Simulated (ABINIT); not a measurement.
# FeB2 (P6/mmm) in ABINIT: reference runs

How does FeB2 come out in PBEsol? The cell is run as given.

Everything below comes from runs of ABINIT 10.8.3 (patched build). Logs are shortened: lines on timing, memory, paths and dates and some standing lists are left out, and cuts for length are marked. The log counts tension as positive stress, the text compression.

## (1) The crystal as given

Symmetry: P6/mmm, No. 191, hexagonal system. The conventional cell has a = 3.045 Å, b = 3.045 Å, c = 3.035 Å, α = 90.00°, β = 90.00°, γ = 120.00°. Fe (site symmetry 6/mmm) is surrounded by 12 B at 2.32 Å. B (site symmetry -6m2) is surrounded by 3 B at 1.76 Å.

## (2) Single point, PBEsol, collinear spin, ferromagnetic start

run.abi

```
# Pseudopotentials
pp_dirpath "./"
pseudos "Fe.GGA_PBE-JTH.xml, B.GGA_PBE-JTH.xml"

# Structure
acell 3*1.0
rprim
     5.7542160495     0.0000000000     0.0000000000
    -2.8771080247     4.9832972777     0.0000000000
     0.0000000000     0.0000000000     5.7353187882
ntypat 2
znucl 26 5
natom 3
typat 1 2 2
xred
     0.0000000000     0.0000000000     0.0000000000
     0.6666666667     0.3333333333     0.5000000000
     0.3333333333     0.6666666667     0.5000000000

# Plane-wave basis
ecut 26.0
pawecutdg 48.0
pawxcdev 0

# k points
kptopt 1
ngkpt 10 10 9
nshiftk 1
shiftk 0.0 0.0 0.0

# Exchange and correlation
ixc -116133

# Bands and occupations
nband 16
occopt 3
tsmear 0.00183747

# Spin
nsppol 2
spinat
     0.0000000000     0.0000000000     3.0000000000
     0.0000000000     0.0000000000     0.0000000000
     0.0000000000     0.0000000000     0.0000000000

# SCF cycle
nstep 100
tolvrs 1.0e-9

# Output
iomode 3
prtwf 0
prtden 0
prteig 0
prtebands 0
enunit 2
```

Potentials or basis: JTH PAW PBE v2.0.

Launch:

```
$ abinit run.abi > log 2>&1
```

run.abo:

```text
.Version 10.8.3 of ABINIT
 Symmetries : space group P6/m m m (#191); Bravais hP (primitive hexag.)
================================================================================
 Values of the parameters that define the memory need of the present run
     intxc =       0    ionmov =       0      iscf =      17    lmnmax =      18
     lnmax =       6     mgfft =      30  mpssoang =       3    mqgrid =    3001
     natom =       3  nloc_mem =       2    nspden =       2   nspinor =       1
    nsppol =       2      nsym =      24    n1xccc =       1    ntypat =       2
    occopt =       3   xclevel =       2
       mpw =        1059          nfft =       27000          nkpt =          70
 PAW method is used; the additional fine FFT grid is defined by:
   mgfftf=        36    nfftf =     46656
================================================================================
================================================================================

--------------------------------------------------------------------------------
------------- Echo of variables that govern the present computation ------------
--------------------------------------------------------------------------------
 -outvars: echo values of preprocessed input variables --------
            acell      1.0000000000E+00  1.0000000000E+00  1.0000000000E+00 Bohr
              amu      5.58470000E+01  1.08110000E+01
             ecut      2.60000000E+01 Hartree
           enunit           2
                       outvar_i_n : Printing only first  50 k-points.
              ixc     -116133
                       outvar_i_n : Printing only first  50 k-points.
         kptrlatt       10    0    0      0   10    0      0    0    9
          kptrlen      5.16178691E+01
            natom           3
            nband          16
            ngfft          30      30      30
          ngfftdg          36      36      36
             nkpt          70
           nspden           2
           nsppol           2
            nstep         100
             nsym          24
           ntypat           2
                       prtocc : prtvol=0, do not print more k-points.
                       1.000000  1.000000  1.000000  1.000000  1.000000  1.000000
                       1.000000  1.000000  1.000000  1.000000  1.000000  0.000000
                       0.000000  0.000000  0.000000  0.000000
                       1.000000  1.000000  1.000000  1.000000  1.000000  1.000000
                       1.000000  1.000000  1.000000  1.000000  1.000000  0.000000
                       0.000000  0.000000  0.000000  0.000000
                       1.000000  1.000000  1.000000  1.000000  1.000000  1.000000
                       1.000000  1.000000  1.000000  1.000000  1.000000  0.000000
                       0.000000  0.000000  0.000000  0.000000
                       1.000000  1.000000  1.000000  1.000000  1.000000  1.000000
                       1.000000  1.000000  1.000000  1.000000  1.000000  0.000000
                       0.000000  0.000000  0.000000  0.000000
                       1.000000  1.000000  1.000000  1.000000  1.000000  1.000000
                       1.000000  1.000000  1.000000  1.000000  1.000000  0.000000
                       0.000000  0.000000  0.000000  0.000000
                       1.000000  1.000000  1.000000  1.000000  1.000000  1.000000
                       1.000000  1.000000  1.000000  1.000000  1.000000  0.000000
[... 118 lines left out ...]
                       1.000000  1.000000  1.000000  1.000000  1.000000  1.000000
                       1.000000  1.000000  1.000000  1.000000  1.000000  0.000000
                       0.000000  0.000000  0.000000  0.000000
                       1.000000  1.000000  1.000000  1.000000  1.000000  1.000000
                       1.000000  1.000000  1.000000  1.000000  1.000000  0.000000
                       0.000000  0.000000  0.000000  0.000000
                       1.000000  1.000000  1.000000  1.000000  1.000000  1.000000
                       1.000000  1.000000  1.000000  1.000000  1.000000  0.000000
                       0.000000  0.000000  0.000000  0.000000
                       1.000000  1.000000  1.000000  1.000000  1.000000  1.000000
                       1.000000  1.000000  1.000000  1.000000  1.000000  0.000000
                       0.000000  0.000000  0.000000  0.000000
                       1.000000  1.000000  1.000000  1.000000  1.000000  1.000000
                       1.000000  1.000000  1.000000  1.000000  1.000000  0.000000
                       0.000000  0.000000  0.000000  0.000000
                       prtocc : prtvol=0, do not print more k-points.
           occopt           3
        pawecutdg      4.80000000E+01 Hartree
         pawxcdev           0
           prtden           0
        prtebands           0
           prteig           0
            prtwf           0
            rprim      5.7542160495E+00  0.0000000000E+00  0.0000000000E+00
                      -2.8771080247E+00  4.9832972777E+00  0.0000000000E+00
                       0.0000000000E+00  0.0000000000E+00  5.7353187882E+00
[... 163 lines left out ...]

 ----iterations are completed or convergence reached----

 Mean square residual over all n,k,spin=   91.123E-09; max=  60.480E-06
 reduced coordinates (array xred) for    3 atoms
       0.000000000000      0.000000000000      0.000000000000
       0.666666666667      0.333333333333      0.500000000000
       0.333333333333      0.666666666667      0.500000000000
 rms dE/dt=  1.4336E-28; max dE/dt=  3.0292E-28; dE/dt below (all hartree)
    1       0.000000000000      0.000000000000      0.000000000000
    2       0.000000000000     -0.000000000000      0.000000000000
    3       0.000000000000      0.000000000000      0.000000000000

 cartesian coordinates (angstrom) at end:
    1      0.00000000000000     0.00000000000000     0.00000000000000
    2      1.52249999897978     0.87901578424160     1.51749999896014
    3      0.00000000001764     1.75803156848320     1.51749999896014

 cartesian forces (hartree/bohr) at end:
    1      0.00000000000000     0.00000000000000    -0.00000000000000
    2     -0.00000000000000     0.00000000000000    -0.00000000000000
    3      0.00000000000000    -0.00000000000000    -0.00000000000000
 frms,max,avg= 2.7917297E-29 5.9802597E-29   0.000E+00  0.000E+00  0.000E+00 h/b

 cartesian forces (eV/Angstrom) at end:
    1      0.00000000000000     0.00000000000000    -0.00000000000000
    2     -0.00000000000000     0.00000000000000    -0.00000000000000
    3      0.00000000000000    -0.00000000000000    -0.00000000000000
 frms,max,avg= 1.4355651E-27 3.0751732E-27   0.000E+00  0.000E+00  0.000E+00 e/A
 length scales=  1.000000000000  1.000000000000  1.000000000000 bohr
              =  0.529177210544  0.529177210544  0.529177210544 angstroms
 Fermi (or HOMO) energy (hartree) =   0.34979   Average Vxc (hartree)=  -0.46402
 Magnetization (Bohr magneton)=  2.16913825E+00
 Total spin up =  1.20845691E+01   Total spin down =  9.91543088E+00
 Eigenvalues (hartree) for nkpt=  70  k points, SPIN UP:
 kpt#   1, nband= 16, wtk=  0.00111, kpt=  0.0000  0.0000  0.0000 (reduced coord)
  -2.90134   -1.66466   -1.65526   -1.65526   -0.18481    0.18994    0.19033    0.19033
   0.26388    0.26551    0.26551    0.38657    0.38657    0.51850    0.51850    0.59697
      occupation numbers for kpt#   1
   1.00000    1.00000    1.00000    1.00000    1.00000    1.00000    1.00000    1.00000
   1.00000    1.00000    1.00000    0.00000    0.00000    0.00000    0.00000    0.00000
 prteigrs : prtvol=0 or 1, do not print more k-points.

 Eigenvalues (hartree) for nkpt=  70  k points, SPIN DOWN:
 kpt#   1, nband= 16, wtk=  0.00111, kpt=  0.0000  0.0000  0.0000 (reduced coord)
  -2.81535   -1.57936   -1.57217   -1.57217   -0.17864    0.22916    0.22916    0.25448
   0.26562    0.33128    0.33128    0.43095    0.43095    0.52664    0.52664    0.59554
      occupation numbers for kpt#   1
   1.00000    1.00000    1.00000    1.00000    1.00000    1.00000    1.00000    1.00000
   1.00000    0.99996    0.99996    0.00000    0.00000    0.00000    0.00000    0.00000
 prteigrs : prtvol=0 or 1, do not print more k-points.

 Fermi (or HOMO) energy (eV) =   9.51837   Average Vxc (eV)= -12.62658
 Eigenvalues (   eV  ) for nkpt=  70  k points, SPIN UP:
 kpt#   1, nband= 16, wtk=  0.00111, kpt=  0.0000  0.0000  0.0000 (reduced coord)
 -78.94935  -45.29763  -45.04191  -45.04191   -5.02903    5.16848    5.17905    5.17905
   7.18042    7.22486    7.22486   10.51914   10.51914   14.10917   14.10917   16.24434
 prteigrs : prtvol=0 or 1, do not print more k-points.

 Eigenvalues (   eV  ) for nkpt=  70  k points, SPIN DOWN:
 kpt#   1, nband= 16, wtk=  0.00111, kpt=  0.0000  0.0000  0.0000 (reduced coord)
 -76.60971  -42.97669  -42.78085  -42.78085   -4.86092    6.23583    6.23583    6.92488
   7.22782    9.01470    9.01470   11.72668   11.72668   14.33047   14.33047   16.20551
 prteigrs : prtvol=0 or 1, do not print more k-points.

--- !EnergyTerms
iteration_state     : {dtset: 1, }
comment             : Components of total free energy in Hartree
kinetic             :  1.57474515385387E+01
hartree             :  3.14117013963145E+01
xc                  : -5.66462033437865E+00
Ewald energy        : -8.45152341950585E+01
psp_core            :  5.27998813415205E+00
local_psp           : -8.14945729904697E+01
PAW spherical_terms : -1.08342799765682E+01
internal            : -1.30069566427470E+02
'-kT*entropy'       : -7.65171312072087E-04
total_energy        : -1.30070331598782E+02
total_energy_eV     : -3.53939403227728E+03
...

--- !EnergyTermsDC
iteration_state     : {dtset: 1, }
comment             : '"Double-counting" decomposition of free energy'
band_energy         : -1.30439048847765E+01
Ewald energy        : -8.45152341950585E+01
psp_core            :  5.27998813415205E+00
xc_dc               : -2.97931770964833E+01
PAW spherical_terms : -7.99723774548840E+00
internal            : -1.30069565787655E+02
'-kT*entropy'       : -7.65171312072087E-04
total_energy_dc     : -1.30070330958967E+02
total_energy_dc_eV  : -3.53939401486702E+03
...

--- !EnergyTermsWithPAWCore
iteration_state     : {dtset: 1, }
comment             : 'Components of total free energy, including PAW core contributions'
Total energy        : -1.32108556560976E+03
Total energy DC     : -1.32108556496994E+03
Total energy (eV)   : -3.59485695897974E+04
Total energy DC (eV): -3.59485695723872E+04
...

 Cartesian components of stress tensor (hartree/bohr^3)
  sigma(1 1)=  6.61189718E-04  sigma(3 2)=  0.00000000E+00
  sigma(2 2)=  6.61189718E-04  sigma(3 1)=  0.00000000E+00
  sigma(3 3)=  6.11545042E-04  sigma(2 1)= -3.28761538E-13

-Cartesian components of stress tensor (GPa)         [Pressure= -1.8966E+01 GPa]
- sigma(1 1)=  1.94528731E+01  sigma(3 2)=  0.00000000E+00
- sigma(2 2)=  1.94528731E+01  sigma(3 1)=  0.00000000E+00
- sigma(3 3)=  1.79922763E+01  sigma(2 1)= -9.67249839E-09

== END DATASET(S) ==============================================================
================================================================================

 -outvars: echo values of variables after computation  --------
            acell      1.0000000000E+00  1.0000000000E+00  1.0000000000E+00 Bohr
           etotal     -1.3007033096E+02
            fcart      2.4372032176E-30  1.4071199337E-30 -0.0000000000E+00
                      -4.1432454699E-30  5.8395477251E-29 -0.0000000000E+00
                       1.7060422523E-30 -5.9802597185E-29 -0.0000000000E+00
            rprim      5.7542160495E+00  0.0000000000E+00  0.0000000000E+00
                      -2.8771080247E+00  4.9832972777E+00  0.0000000000E+00
                       0.0000000000E+00  0.0000000000E+00  5.7353187882E+00
           strten      6.6118971788E-04  6.6118971829E-04  6.1154504179E-04
                       0.0000000000E+00  0.0000000000E+00 -3.2876153794E-13
           xangst      0.0000000000E+00  0.0000000000E+00  0.0000000000E+00
                       1.5224999990E+00  8.7901578424E-01  1.5174999990E+00
                       1.7639199907E-11  1.7580315685E+00  1.5174999990E+00
             xred      0.0000000000E+00  0.0000000000E+00  0.0000000000E+00
                       6.6666666667E-01  3.3333333333E-01  5.0000000000E-01
                       3.3333333333E-01  6.6666666667E-01  5.0000000000E-01
 Calculation completed.
```

It took 2.6 min on 1 thread of Arm Neoverse V2, shared host; peak memory 0.18 GiB.

Results:

| Item | Value |
| --- | --- |
| Free energy | -3539.3940 eV |
| Pressure | -19.0 GPa |
| Band gap on the k mesh | none (metal or under the smearing width) |
| Net moment | 2.17 μB per cell |
| Site moments | Fe +2.04; B +0.06 μB |

Stress tensor (GPa, compression positive):
```
-19.45   0.00   0.00
  0.00 -19.45   0.00
  0.00   0.00 -17.99
```

Caveat: so large a pressure means that the cell lies far from this level's equilibrium, or that cutoff or potentials fall short; the potentials were made for another functional, which shifts forces and pressure; a cell with one magnetic atom can't hold antiferromagnetic order, which such compounds often take; the atomic spheres overlap.
